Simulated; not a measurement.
# ZrCu5: the cell at several levels of theory

How does the equilibrium cell of the known phase of ZrCu5 (F-43m) with 6 atoms a cell depend on the functional? It is relaxed with PBE and r2SCAN.

The COD entry's cell or inner coordinates are ideal or old and differ from later refinements, so a difference from it is no clean test against experiment.

Code: an electronic-structure code. PAW datasets, plane waves, zero pressure. Spin-unpolarised throughout; all numbers are computed.

2 further runs of the same task are left out: 2 set aside as unsound or not needed.

## (1) The system as given

Space group F-43m (No. 216), cubic; a = 6.870 Å in the conventional setting, 13.51 Å³ an atom. 

As a file:

```
CELL_PARAMETERS angstrom
0.00000 3.43500 3.43500
3.43500 0.00000 3.43500
3.43500 3.43500 0.00000
ATOMIC_POSITIONS crystal
Zr 0.00000 0.00000 0.00000
Cu 0.25000 0.25000 0.25000
Cu 0.62500 0.62500 0.62500
Cu 0.12500 0.62500 0.62500
Cu 0.62500 0.62500 0.12500
Cu 0.62500 0.12500 0.62500
```

## (2) PBE: cell and atoms

input.yaml

```yaml
crystal:
  lattice:
    - [0.0, 3.435, 3.435]
    - [3.435, 0.0, 3.435]
    - [3.435, 3.435, 0.0]
  atoms:
    - { symbol: Zr, position: [0.0, 0.0, 0.0] }
    - { symbol: Cu, position: [0.25, 0.25, 0.25] }
    - { symbol: Cu, position: [0.625, 0.625, 0.625] }
    - { symbol: Cu, position: [0.125, 0.625, 0.625] }
    - { symbol: Cu, position: [0.625, 0.625, 0.125] }
    - { symbol: Cu, position: [0.625, 0.125, 0.625] }
kpoints:
  mp_grid: { grid: [6, 6, 6] }
hamiltonian:
  xc: pbe
scf:
  occupations: { method: fermi_dirac, width: 0.02 }
relax:
  f_tol: 0.005
  cell: {}
```

Started as:

```sh
$ dft run input.yaml --threads 4 --pin off --max-ram 9216MiB --backend cpu --events-out ev --progress --plain --runs-dir out
```

The runs that follow: r2SCAN: cell and atoms.

Before running it: what results should come out? Wanted: for each run, a; volume; space group; SCF geometries.

As calculated:

| level | a (Å) | volume (Å³/atom) | space group | SCF geometries |
| --- | --- | --- | --- | --- |
| PBE | 6.900 | 13.691 | F-43m | 5 |
| r2SCAN | 6.825 | 13.248 | F-43m | 5 |

From the start to the first minimum the volume moved by +1.3 %. The volume runs from r2SCAN (least) to PBE (most), a spread of 3.3 %, or 1.1 % in length if all axes shared it alike.

Wall-clock times with 6 atoms in the input: PBE relaxation, 11 s; r2SCAN relaxation, 25 s. They ran on 4 threads (processor not recorded). Each time covers all that its run computed. The program was a development build.
